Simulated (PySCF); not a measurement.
# As2: electronic excitations at several levels of theory

Aim: compute the electronic excitations of As2 (`[As]#[As]`) at several levels, and see how far they spread and what each costs.

Programs: PySCF 2.14.0, with density-fitted response routines of our own. Each step states its level of theory. These are calculated values for one molecule in the gas phase, unless marked as measured. Atoms count from 0, in the outputs and in this text.

**Experimental background.**

Huber, Herzberg, Constants of Diatomic Molecules, NIST Chemistry WebBook reports, for the gas: excitation to c 3Sigmau+ 1u 1.7955 eV; excitation to c 3Sigmau+ 0u- 1.8157 eV.

The results are compared with them further down.

### 1 The starting structure

2 atoms, charge 0, multiplicity 1; geometry from: GFN2-xTB. The atoms were then displaced at random by about 0.03 Å, so the start is not that level's minimum.

Bonds of the start (Å): As0–As1 2.17.

### 2 Relaxing the molecule at PBE0-D3(BJ)/def2-SVP

The job: settings as JSON, then the geometry in Å.

```
{"job": {"xc": "PBE0", "basis": "def2-SVP", "d3": "d3bj", "grid": 1, "shake": 0.03, "kind": "geom"}, "charge": 0, "multiplicity": 1}
As     1.110700    -0.083730     0.008390
As    -1.060990    -0.003980    -0.030620
```

Command:

```bash
OMP_NUM_THREADS=1 python probes_run.py task.json out
```

This one command runs all jobs of the session in turn.

What it wrote:

```text
step   0  E = -4470.66334742  max force = 0.040827
step   1  E = -4470.66637291  max force = 0.014758
step   2  E = -4470.66668882  max force = 0.002518
step   3  E = -4470.66669879  max force = 0.000127
optimisation converged
```

Run time: 4.5 s. Hardware: 1 thread of Arm Neoverse V2, shared host; peak memory 0.27 GiB.

Relaxation path:

```csv
step,energy from step 0 (eV),largest force component (eV/Å)
0,0.0000,2.0994
1,-0.0823,0.7589
2,-0.0909,0.1295
3,-0.0912,0.0065
```

The bond:

```csv
bond,before (Å),after (Å),change (Å)
As0–As1,2.174,2.092,-0.082
```

The final coordinates are the input of the step that follows.

```csv
at the end point,value
point group (found at 0.08 Å tolerance),Dinfh
"rotational constants (GHz, main isotopes)","3.083, 3.083"
dipole moment (D),0.00
```

### 3 TDDFT and polarisability: HF/def2-SVPD

The job: settings as JSON, then the geometry in Å.

```
{"job": {"kind": "uv", "xc": "HF", "basis": "def2-SVPD", "ip": true}, "charge": 0, "multiplicity": 1}
As     1.069748    -0.084640     0.008409
As    -1.020038    -0.003070    -0.030639
```

Method: TDDFT HF/def2-SVPD, vertical, gas phase, core orbitals frozen in the response.

What it wrote:

```text
final grid: 26152 points
cycle   1  E = -4467.8443868082  dE = -1.455e+00  |g| = 1.107e-01  |ddm| = 1.943e+00
cycle   2  E = -4467.8507505517  dE = -6.364e-03  |g| = 4.492e-02  |ddm| = 2.929e-01
cycle   3  E = -4467.8514670034  dE = -7.165e-04  |g| = 1.891e-02  |ddm| = 1.183e-01
cycle   4  E = -4467.8515888650  dE = -1.219e-04  |g| = 1.989e-03  |ddm| = 5.456e-02
cycle   5  E = -4467.8515909014  dE = -2.036e-06  |g| = 3.624e-04  |ddm| = 6.430e-03
cycle   6  E = -4467.8515909968  dE = -9.543e-08  |g| = 7.698e-05  |ddm| = 1.792e-03
cycle   7  E = -4467.8515910031  dE = -6.298e-09  |g| = 1.536e-05  |ddm| = 2.921e-04
cycle   8  E = -4467.8515910034  dE = -2.947e-10  |g| = 1.374e-06  |ddm| = 6.116e-05
converged SCF energy = -4467.8515910034

Static polarisability (au): isotropic 59.815, principal 45.944 45.944 87.558

Singlet excitations
state   eV       nm        f      main configurations
  1   2.2036    562.6   0.00000   H-1->L+1 0.49, H->L 0.49
  2   2.8099    441.2   0.00000   H->L 0.48, H-1->L+1 0.48
  3   2.8099    441.2   0.00000   H-1->L 0.48, H->L+1 0.48
  4   3.8092    325.5   0.00000   H-2->L+1 0.98
  5   3.8092    325.5   0.00000   H-2->L 0.98
  6   5.5532    223.3   0.30458   H->L+1 0.43, H-1->L 0.43
  7   7.1379    173.7   0.00000   H-1->L+3 0.86, H-1->L+6 0.09
  8   7.1379    173.7   0.00000   H->L+3 0.86, H->L+6 0.09
  9   7.1730    172.8   0.18600   H-1->L+2 0.96
 10   7.1730    172.8   0.18600   H->L+2 0.96

Triplet excitations (Tamm-Dancoff, eV): 1.2468 1.8834 1.8834 2.6561
Vertical ionisation energy (delta-SCF) = 8.6194 eV
```

Run time: 1.6 s. Hardware: 1 thread of Arm Neoverse V2, shared host; peak memory 0.28 GiB.

Frontier orbitals and where they lie:

```csv
orbital,eV,atoms
HOMO−3,-16.41,"As0 50 %, As1 50 %"
HOMO−2,-10.29,"As1 50 %, As0 50 %"
HOMO−1,-9.26,"As0 50 %, As1 50 %"
HOMO,-9.26,"As0 50 %, As1 50 %"
LUMO,0.32,"As0 50 %, As1 50 %"
LUMO+1,0.32,"As0 50 %, As1 50 %"
LUMO+2,2.89,"As1 50 %, As0 50 %"
```

With each of the 10 states as a Gaussian band of 0.4 eV half-width at 1/e, the curve within the window shown has maxima at 223 nm (ε 12,000), 173 nm (ε 15,000) L/(mol cm). Beyond the last state computed it falls off for lack of states. The curve at chosen wavelengths:

(nm, ε (L/mol/cm)): (166, 8582), (190, 1156), (215, 9215), (239, 5397), (263, 154), (287, 1), (312, 0), (336, 0), (360, 0), (385, 0), (409, 0), (433, 0), (457, 0), (482, 0), (506, 0), (530, 0), (554, 0), (579, 0), (603, 0), (627, 0), (652, 0), (676, 0), (700, 0), (724, 0), (749, 0), (773, 0)

Further results of this job:

```csv
property,computed
dipole moment (D),0.00
polarisability (Å³),8.86
HOMO–LUMO gap (eV),9.57
−ε(HOMO) (eV),9.26
```

Measured excitation energies, for comparison:

```csv
state,eV,kind
c 3Sigmau+ 1u,1.80,"Te (adiabatic, minimum to minimum, no zero-point energy)"
c 3Sigmau+ 0u-,1.82,"Te (adiabatic, minimum to minimum, no zero-point energy)"
```

Sources: gas; Huber, Herzberg, Constants of Diatomic Molecules, NIST Chemistry WebBook.

### 4 Ultraviolet spectrum: LDA/def2-SVPD

The job: settings as JSON, then the geometry in Å.

```
{"job": {"kind": "uv", "xc": "LDA", "basis": "def2-SVPD", "ip": true}, "charge": 0, "multiplicity": 1}
As     1.069748    -0.084640     0.008409
As    -1.020038    -0.003070    -0.030639
```

Level: TDDFT LDA/def2-SVPD, vertical, gas phase, core orbitals frozen in the response.

What it wrote:

```text
coarse grid: 14664 points
cycle   1  E = -4464.6511924326  dE = -1.312e+00  |g| = 4.085e-01  |ddm| = 2.034e+00
cycle   2  E = -4464.6555588415  dE = -4.366e-03  |g| = 3.598e-01  |ddm| = 5.558e-01
cycle   3  E = -4464.6694441736  dE = -1.389e-02  |g| = 1.295e-02  |ddm| = 2.563e-01
cycle   4  E = -4464.6694921993  dE = -4.803e-05  |g| = 2.512e-03  |ddm| = 3.660e-02
cycle   5  E = -4464.6694934378  dE = -1.238e-06  |g| = 8.531e-04  |ddm| = 5.320e-03
final grid: 26152 points
cycle   6  E = -4464.6694465749  dE =  2.838e-08  |g| = 9.565e-04  |ddm| = 2.565e-03
cycle   7  E = -4464.6694465125  dE =  6.235e-08  |g| = 1.142e-03  |ddm| = 2.819e-03
cycle   8  E = -4464.6694468729  dE = -3.604e-07  |g| = 9.100e-05  |ddm| = 1.482e-03
cycle   9  E = -4464.6694468743  dE = -1.422e-09  |g| = 3.090e-06  |ddm| = 9.767e-05
cycle  10  E = -4464.6694468743  dE =  1.728e-11  |g| = 9.615e-08  |ddm| = 9.923e-06
converged SCF energy = -4464.6694468743

Static polarisability (au): isotropic 58.277, principal 44.461 44.461 85.909

Singlet excitations
state   eV       nm        f      main configurations
  1   3.1703    391.1   0.00000   H->L 0.49, H-1->L+1 0.49
  2   3.5845    345.9   0.00000   H->L+1 0.47, H-1->L 0.47
  3   3.5845    345.9   0.00000   H-1->L+1 0.47, H->L 0.47
  4   3.8697    320.4   0.00000   H-2->L 0.99
  5   3.8697    320.4   0.00000   H-2->L+1 0.99
  6   5.5196    224.6   0.14815   H-1->L 0.38, H->L+1 0.38, H-2->L+2 0.19
  7   6.8436    181.2   0.00000   H->L+2 0.99
  8   6.8436    181.2   0.00000   H-1->L+2 0.99
  9   7.0889    174.9   0.17454   H->L+3 0.99
 10   7.0889    174.9   0.17454   H-1->L+3 0.99

Triplet excitations (Tamm-Dancoff, eV): 2.4547 2.8093 2.8093 3.1491
Vertical ionisation energy (delta-SCF) = 10.0248 eV
Vertical electron affinity (delta-SCF) = 0.4623 eV
```

It took 5.9 s on 1 thread of Arm Neoverse V2, shared host; peak memory 0.28 GiB.

This run: HOMO -6.64 eV, LUMO -3.47 eV; lowest singlet 3.17 eV.

### 5 Ultraviolet spectrum: PBE/def2-SVPD

The job: settings as JSON, then the geometry in Å.

```
{"job": {"kind": "uv", "xc": "PBE", "basis": "def2-SVPD", "ip": true}, "charge": 0, "multiplicity": 1}
As     1.069748    -0.084640     0.008409
As    -1.020038    -0.003070    -0.030639
```

Method: TDDFT PBE/def2-SVPD, vertical, gas phase, core orbitals frozen in the response.

What it wrote:

```text
coarse grid: 14664 points
cycle   1  E = -4470.5335749800  dE = -1.313e+00  |g| = 3.446e-01  |ddm| = 2.025e+00
cycle   2  E = -4470.5372188794  dE = -3.644e-03  |g| = 2.968e-01  |ddm| = 5.252e-01
cycle   3  E = -4470.5475545294  dE = -1.034e-02  |g| = 1.001e-02  |ddm| = 2.315e-01
cycle   4  E = -4470.5475857176  dE = -3.119e-05  |g| = 1.678e-03  |ddm| = 2.817e-02
cycle   5  E = -4470.5475861062  dE = -3.886e-07  |g| = 7.414e-04  |ddm| = 3.894e-03
final grid: 26152 points
cycle   6  E = -4470.5475560504  dE =  2.224e-08  |g| = 8.439e-04  |ddm| = 2.129e-03
cycle   7  E = -4470.5475560077  dE =  4.265e-08  |g| = 1.013e-03  |ddm| = 2.382e-03
cycle   8  E = -4470.5475562594  dE = -2.517e-07  |g| = 6.576e-05  |ddm| = 1.228e-03
cycle   9  E = -4470.5475562604  dE = -9.477e-10  |g| = 1.272e-06  |ddm| = 7.593e-05
converged SCF energy = -4470.5475562604

Static polarisability (au): isotropic 58.866, principal 45.059 45.059 86.480

Singlet excitations
state   eV       nm        f      main configurations
  1   3.1913    388.5   0.00000   H->L 0.50, H-1->L+1 0.50
  2   3.5342    350.8   0.00000   H-1->L+1 0.43, H->L 0.43
  3   3.5342    350.8   0.00000   H-1->L 0.43, H->L+1 0.43
  4   3.8640    320.9   0.00000   H-2->L 0.98
  5   3.8640    320.9   0.00000   H-2->L+1 0.98
  6   5.4847    226.1   0.14948   H->L+1 0.39, H-1->L 0.39, H-2->L+2 0.18
  7   6.8077    182.1   0.00000   H->L+2 0.93
  8   6.8077    182.1   0.00000   H-1->L+2 0.93
  9   7.0315    176.3   0.17046   H->L+3 0.99
 10   7.0315    176.3   0.17045   H-1->L+3 0.99

Triplet excitations (Tamm-Dancoff, eV): 2.2675 2.6371 2.6371 3.0471
Vertical ionisation energy (delta-SCF) = 9.7632 eV
Vertical electron affinity (delta-SCF) = 0.3689 eV
```

Run time: 7.7 s. Hardware: 1 thread of Arm Neoverse V2, shared host; peak memory 0.28 GiB.

In short: HOMO -6.49 eV, LUMO -3.29 eV; lowest singlet 3.19 eV.

### 6 TDDFT and polarisability: B3LYP/def2-SVPD

The job: settings as JSON, then the geometry in Å.

```
{"job": {"kind": "uv", "xc": "B3LYP", "basis": "def2-SVPD", "ip": true}, "charge": 0, "multiplicity": 1}
As     1.069748    -0.084640     0.008409
As    -1.020038    -0.003070    -0.030639
```

Method: TDDFT B3LYP/def2-SVPD, vertical, gas phase, core orbitals frozen in the response.

What it wrote:

```text
coarse grid: 14664 points
cycle   1  E = -4471.2869323768  dE = -1.341e+00  |g| = 2.566e-01  |ddm| = 1.948e+00
cycle   2  E = -4471.2903862861  dE = -3.454e-03  |g| = 1.911e-01  |ddm| = 3.746e-01
cycle   3  E = -4471.2940416167  dE = -3.655e-03  |g| = 8.703e-03  |ddm| = 1.258e-01
cycle   4  E = -4471.2940535490  dE = -1.193e-05  |g| = 2.990e-03  |ddm| = 2.119e-02
cycle   5  E = -4471.2940560338  dE = -2.485e-06  |g| = 3.575e-04  |ddm| = 4.772e-03
final grid: 26152 points
cycle   6  E = -4471.2940250493  dE = -3.548e-08  |g| = 2.462e-04  |ddm| = 9.933e-04
cycle   7  E = -4471.2940250587  dE = -9.320e-09  |g| = 1.787e-04  |ddm| = 6.219e-04
cycle   8  E = -4471.2940250689  dE = -1.027e-08  |g| = 1.090e-05  |ddm| = 2.401e-04
cycle   9  E = -4471.2940250690  dE = -3.183e-11  |g| = 4.120e-06  |ddm| = 2.526e-05
converged SCF energy = -4471.2940250690

Static polarisability (au): isotropic 58.423, principal 44.495 44.495 86.278

Singlet excitations
state   eV       nm        f      main configurations
  1   2.9853    415.3   0.00000   H->L 0.48, H-1->L+1 0.48
  2   3.3828    366.5   0.00000   H->L+1 0.49, H-1->L 0.49
  3   3.3828    366.5   0.00000   H-1->L+1 0.49, H->L 0.49
  4   3.8194    324.6   0.00000   H-2->L 0.99
  5   3.8194    324.6   0.00000   H-2->L+1 0.99
  6   5.4719    226.6   0.16940   H-1->L 0.38, H->L+1 0.38, H-2->L+2 0.16
  7   6.7896    182.6   0.00000   H->L+2 1.00
  8   6.7896    182.6   0.00000   H-1->L+2 1.00
  9   7.0253    176.5   0.16368   H->L+3 0.99
 10   7.0253    176.5   0.16368   H-1->L+3 0.99

Triplet excitations (Tamm-Dancoff, eV): 2.1661 2.5103 2.5103 3.0022
Vertical ionisation energy (delta-SCF) = 9.7434 eV
Vertical electron affinity (delta-SCF) = 0.4467 eV
```

Wall time 5.1 s (1 thread of Arm Neoverse V2, shared host); peak memory 0.33 GiB.

In short: HOMO -7.16 eV, LUMO -2.74 eV; lowest singlet 2.99 eV.

### 7 Excited states and response: PBE0/def2-SVPD

The job: settings as JSON, then the geometry in Å.

```
{"job": {"kind": "uv", "xc": "PBE0", "basis": "def2-SVPD", "ip": true}, "charge": 0, "multiplicity": 1}
As     1.069748    -0.084640     0.008409
As    -1.020038    -0.003070    -0.030639
```

With the program's defaults for keys left out, this is: TDDFT PBE0/def2-SVPD, vertical, gas phase, core orbitals frozen in the response.

What it wrote:

```text
coarse grid: 14664 points
cycle   1  E = -4470.6613794058  dE = -1.352e+00  |g| = 2.136e-01  |ddm| = 1.997e+00
cycle   2  E = -4470.6643032184  dE = -2.924e-03  |g| = 1.506e-01  |ddm| = 3.399e-01
cycle   3  E = -4470.6666871052  dE = -2.384e-03  |g| = 7.480e-03  |ddm| = 1.070e-01
cycle   4  E = -4470.6666941211  dE = -7.016e-06  |g| = 2.931e-03  |ddm| = 1.541e-02
final grid: 26152 points
cycle   5  E = -4470.6666715440  dE = -8.095e-07  |g| = 2.804e-03  |ddm| = 7.874e-03
cycle   6  E = -4470.6666719553  dE = -4.113e-07  |g| = 2.745e-03  |ddm| = 6.079e-03
cycle   7  E = -4470.6666731627  dE = -1.207e-06  |g| = 1.354e-04  |ddm| = 2.742e-03
cycle   8  E = -4470.6666731685  dE = -5.863e-09  |g| = 1.783e-06  |ddm| = 1.809e-04
cycle   9  E = -4470.6666731685  dE = -1.364e-11  |g| = 4.199e-07  |ddm| = 6.296e-06
converged SCF energy = -4470.6666731685

Static polarisability (au): isotropic 58.797, principal 45.257 45.257 85.877

Singlet excitations
state   eV       nm        f      main configurations
  1   3.0191    410.7   0.00000   H->L 0.50, H-1->L+1 0.50
  2   3.4112    363.5   0.00000   H-1->L+1 0.50, H->L 0.50
  3   3.4112    363.5   0.00000   H-1->L 0.50, H->L+1 0.50
  4   3.8606    321.2   0.00000   H-2->L 0.97
  5   3.8606    321.2   0.00000   H-2->L+1 0.97
  6   5.5499    223.4   0.19616   H->L+1 0.40, H-1->L 0.40, H-2->L+2 0.15
  7   7.0204    176.6   0.00000   H->L+2 0.88, H-1->L+2 0.12
  8   7.0204    176.6   0.00000   H-1->L+2 0.88, H->L+2 0.12
  9   7.2224    171.7   0.18699   H->L+3 0.99
 10   7.2224    171.7   0.18699   H-1->L+3 0.99

Triplet excitations (Tamm-Dancoff, eV): 2.0533 2.4658 2.4658 3.0064
Vertical ionisation energy (delta-SCF) = 9.7435 eV
Vertical electron affinity (delta-SCF) = 0.5424 eV
```

Run time: 5 s. Hardware: 1 thread of Arm Neoverse V2, shared host; peak memory 0.33 GiB.

In short: HOMO -7.43 eV, LUMO -2.62 eV; lowest singlet 3.02 eV.

### 8 TDDFT and polarisability: BHandHLYP/def2-SVPD

The job: settings as JSON, then the geometry in Å.

```
{"job": {"kind": "uv", "xc": "BHandHLYP", "basis": "def2-SVPD", "ip": true}, "charge": 0, "multiplicity": 1}
As     1.069748    -0.084640     0.008409
As    -1.020038    -0.003070    -0.030639
```

Method: TDDFT BHandHLYP/def2-SVPD, vertical, gas phase, core orbitals frozen in the response.

What it wrote:

```text
coarse grid: 14664 points
cycle   1  E = -4471.1706154151  dE = -1.384e+00  |g| = 1.451e-01  |ddm| = 1.914e+00
cycle   2  E = -4471.1729060142  dE = -2.291e-03  |g| = 8.567e-02  |ddm| = 2.756e-01
cycle   3  E = -4471.1735301546  dE = -6.241e-04  |g| = 8.256e-03  |ddm| = 5.620e-02
cycle   4  E = -4471.1735465897  dE = -1.644e-05  |g| = 2.718e-03  |ddm| = 2.133e-02
cycle   5  E = -4471.1735488668  dE = -2.277e-06  |g| = 1.507e-04  |ddm| = 5.807e-03
final grid: 26152 points
cycle   6  E = -4471.1735272540  dE = -1.129e-08  |g| = 6.841e-05  |ddm| = 3.557e-04
cycle   7  E = -4471.1735272553  dE = -1.323e-09  |g| = 3.812e-05  |ddm| = 2.001e-04
cycle   8  E = -4471.1735272558  dE = -4.939e-10  |g| = 7.019e-06  |ddm| = 5.288e-05
converged SCF energy = -4471.1735272558

Static polarisability (au): isotropic 58.363, principal 44.607 44.607 85.875

Singlet excitations
state   eV       nm        f      main configurations
  1   2.7300    454.2   0.00000   H->L 0.45, H-1->L+1 0.45
  2   3.2012    387.3   0.00000   H-1->L+1 0.42, H->L 0.42
  3   3.2012    387.3   0.00000   H->L+1 0.42, H-1->L 0.42
  4   3.8146    325.0   0.00000   H-2->L 0.98
  5   3.8146    325.0   0.00000   H-2->L+1 0.98
  6   5.5257    224.4   0.22033   H-1->L 0.37, H->L+1 0.37, H-2->L+2 0.12
  7   6.9560    178.2   0.00000   H->L+2 0.96
  8   6.9560    178.2   0.00000   H-1->L+2 0.96
  9   7.1491    173.4   0.17005   H->L+3 0.98
 10   7.1491    173.4   0.17005   H-1->L+3 0.98

Triplet excitations (Tamm-Dancoff, eV): 1.9141 2.3079 2.3079 2.8385
Vertical ionisation energy (delta-SCF) = 9.5449 eV
Vertical electron affinity (delta-SCF) = 0.4844 eV
```

Run time: 5.1 s. Hardware: 1 thread of Arm Neoverse V2, shared host; peak memory 0.33 GiB.

Key values: HOMO -8.12 eV, LUMO -1.76 eV; lowest singlet 2.73 eV.

### 9 Ultraviolet spectrum: CAM-B3LYP/def2-SVPD

The job: settings as JSON, then the geometry in Å.

```
{"job": {"kind": "uv", "xc": "CAM-B3LYP", "basis": "def2-SVPD", "ip": true}, "charge": 0, "multiplicity": 1}
As     1.069748    -0.084640     0.008409
As    -1.020038    -0.003070    -0.030639
```

Level: TDDFT CAM-B3LYP/def2-SVPD, vertical, gas phase, core orbitals frozen in the response.

What it wrote:

```text
coarse grid: 14664 points
cycle   1  E = -4471.4419264214  dE = -1.408e+00  |g| = 2.421e-01  |ddm| = 1.900e+00
cycle   2  E = -4471.4444835932  dE = -2.557e-03  |g| = 1.836e-01  |ddm| = 3.165e-01
cycle   3  E = -4471.4469446569  dE = -2.461e-03  |g| = 9.259e-03  |ddm| = 1.181e-01
cycle   4  E = -4471.4469703071  dE = -2.565e-05  |g| = 2.867e-03  |ddm| = 2.419e-02
cycle   5  E = -4471.4469733736  dE = -3.067e-06  |g| = 2.413e-04  |ddm| = 7.516e-03
final grid: 26152 points
cycle   6  E = -4471.4469397680  dE = -4.364e-08  |g| = 1.158e-04  |ddm| = 7.216e-04
cycle   7  E = -4471.4469397723  dE = -4.355e-09  |g| = 5.213e-05  |ddm| = 3.329e-04
cycle   8  E = -4471.4469397732  dE = -8.458e-10  |g| = 6.970e-06  |ddm| = 6.200e-05
converged SCF energy = -4471.4469397732

Static polarisability (au): isotropic 57.937, principal 44.133 44.133 85.543

Singlet excitations
state   eV       nm        f      main configurations
  1   2.7286    454.4   0.00000   H->L 0.45, H-1->L+1 0.45
  2   3.2289    384.0   0.00000   H->L+1 0.50, H-1->L 0.50
  3   3.2289    384.0   0.00000   H-1->L+1 0.50, H->L 0.50
  4   3.7589    329.8   0.00000   H-2->L 0.98
  5   3.7589    329.8   0.00000   H-2->L+1 0.98
  6   5.4845    226.1   0.19837   H-1->L 0.37, H->L+1 0.37, H-2->L+2 0.13
  7   6.9079    179.5   0.00000   H->L+2 0.96
  8   6.9079    179.5   0.00000   H-1->L+2 0.96
  9   7.0995    174.6   0.16291   H->L+3 0.98
 10   7.0995    174.6   0.16291   H-1->L+3 0.98

Triplet excitations (Tamm-Dancoff, eV): 1.9943 2.3452 2.3453 2.8109
Vertical ionisation energy (delta-SCF) = 9.6712 eV
Vertical electron affinity (delta-SCF) = 0.5329 eV
```

Wall time 6.4 s (1 thread of Arm Neoverse V2, shared host); peak memory 0.33 GiB.

In short: HOMO -8.49 eV, LUMO -1.55 eV; lowest singlet 2.73 eV.

### 10 Excited states and response: wB97X-D/def2-SVPD

The job: settings as JSON, then the geometry in Å.

```
{"job": {"kind": "uv", "xc": "wB97X-D", "basis": "def2-SVPD", "ip": true}, "charge": 0, "multiplicity": 1}
As     1.069748    -0.084640     0.008409
As    -1.020038    -0.003070    -0.030639
```

Method: TDDFT wB97X-D/def2-SVPD, vertical, gas phase, core orbitals frozen in the response.

What it wrote:

```text
coarse grid: 14664 points
cycle   1  E = -4471.3214589590  dE = -1.448e+00  |g| = 2.029e-01  |ddm| = 1.901e+00
cycle   2  E = -4471.3237433773  dE = -2.284e-03  |g| = 1.515e-01  |ddm| = 2.391e-01
cycle   3  E = -4471.3254874045  dE = -1.744e-03  |g| = 8.197e-03  |ddm| = 1.111e-01
cycle   4  E = -4471.3255254382  dE = -3.803e-05  |g| = 1.647e-03  |ddm| = 3.069e-02
cycle   5  E = -4471.3255270325  dE = -1.594e-06  |g| = 3.730e-04  |ddm| = 6.829e-03
final grid: 26152 points
cycle   6  E = -4471.3258840013  dE = -8.470e-08  |g| = 2.944e-04  |ddm| = 1.099e-03
cycle   7  E = -4471.3258840131  dE = -1.180e-08  |g| = 1.781e-04  |ddm| = 5.027e-04
cycle   8  E = -4471.3258840163  dE = -3.220e-09  |g| = 2.080e-05  |ddm| = 9.720e-05
cycle   9  E = -4471.3258840165  dE = -2.065e-10  |g| = 7.520e-06  |ddm| = 5.930e-05
converged SCF energy = -4471.3258840165

Static polarisability (au): isotropic 59.420, principal 45.542 45.542 87.177

Singlet excitations
state   eV       nm        f      main configurations
  1   2.8242    439.0   0.00000   H->L 0.49, H-1->L+1 0.49
  2   3.2607    380.2   0.00000   H-1->L+1 0.50, H->L 0.50
  3   3.2608    380.2   0.00000   H->L+1 0.50, H-1->L 0.50
  4   3.7996    326.3   0.00000   H-2->L 0.98
  5   3.7996    326.3   0.00000   H-2->L+1 0.98
  6   5.5069    225.1   0.20843   H-1->L 0.41, H->L+1 0.41, H-2->L+2 0.13
  7   7.0375    176.2   0.00000   H->L+2 0.96
  8   7.0376    176.2   0.00000   H-1->L+2 0.96
  9   7.1785    172.7   0.19417   H->L+3 0.98
 10   7.1786    172.7   0.19417   H-1->L+3 0.98

Triplet excitations (Tamm-Dancoff, eV): 2.0951 2.4503 2.4505 2.8911
Vertical ionisation energy (delta-SCF) = 9.7030 eV
Vertical electron affinity (delta-SCF) = 0.5133 eV
```

It took 6 s on 1 thread of Arm Neoverse V2, shared host; peak memory 0.33 GiB.

This run: HOMO -9.11 eV, LUMO -0.91 eV; lowest singlet 2.82 eV.

[end of part 1 of 2]
